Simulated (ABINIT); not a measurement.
Wanted: the native input for an ABINIT 10.8.3 (patched build) run.

```yaml
Task: equation of state
Functional: PBE
Potentials_or_basis: JTH PAW PBE v2.0
Cutoff: 599 eV
k_mesh: 9 × 9 × 7
Occupations: fermi-dirac, width 0.05 eV
Spin: no spin polarisation
Fine-grid_cutoff: 1197.3 eV
Exchange_and_correlation_inside_the_PAW_spheres: full angular mesh (pawxcdev 0, this build's default; the released program takes 1)
```

CdPd:

```
Cd Pd
1.0
     3.02760    0.00000    0.00000
     0.00000    3.02760    0.00000
     0.00000    0.00000    3.63100
Cd Pd
1 1
Direct
  0.00000 0.00000 0.00000
  0.50000 0.50000 0.50000
```

One way to write it, as run:

run.abi

```
# Datasets: one volume each
ndtset 7
getwfk -1
scalecart1 3*0.9795861087
scalecart2 3*0.9864848297
scalecart3 3*0.9932883884
scalecart4 3*1.0000000000
scalecart5 3*1.0066227096
scalecart6 3*1.0131594038
scalecart7 3*1.0196128224

# Pseudopotentials
pp_dirpath "./"
pseudos "Cd.GGA_PBE-JTH.xml, Pd.GGA_PBE-JTH.xml"

# Structure
acell 3*1.0 Angstrom
rprim
     3.0276000000     0.0000000000     0.0000000000
     0.0000000000     3.0276000000     0.0000000000
     0.0000000000     0.0000000000     3.6310000000
ntypat 2
znucl 48 46
natom 2
typat 1 2
xred
     0.0000000000     0.0000000000     0.0000000000
     0.5000000000     0.5000000000     0.5000000000

# Plane-wave basis
ecut 22.0
pawecutdg 44.0

# k points
kptopt 1
ngkpt 9 9 7
nshiftk 1
shiftk 0.0 0.0 0.0

# Exchange and correlation
ixc 11

# Bands and occupations
nband 19
occopt 3
tsmear 0.00183747

# SCF cycle
nstep 100
tolvrs 1.0e-9

# Output
iomode 3
prtwf 1
prtden 0
prteig 0
prtebands 0
enunit 2
```

Potentials or basis: JTH PAW PBE v2.0.

Command:

```bash
$ abinit run.abi > log 2>&1
```

It gave:

| Item | Value |
| --- | --- |
| Equilibrium volume | 17.47 Å³/atom |
| Bulk modulus at fixed shape and positions | 112 GPa |
| Pressure derivative of the bulk modulus | 5.6 |

Caveat: pressures at fixed basis lie under the slope of the energies; the cell was scaled at fixed shape and fractional positions, which overstates the stiffness of a crystal with free parameters, most of all of layers and chains.

Wall time 4.7 min on 1 thread of Intel(R) Xeon(R) 6975P-C (Granite Rapids) (shared host), peak memory 0.18 GiB.
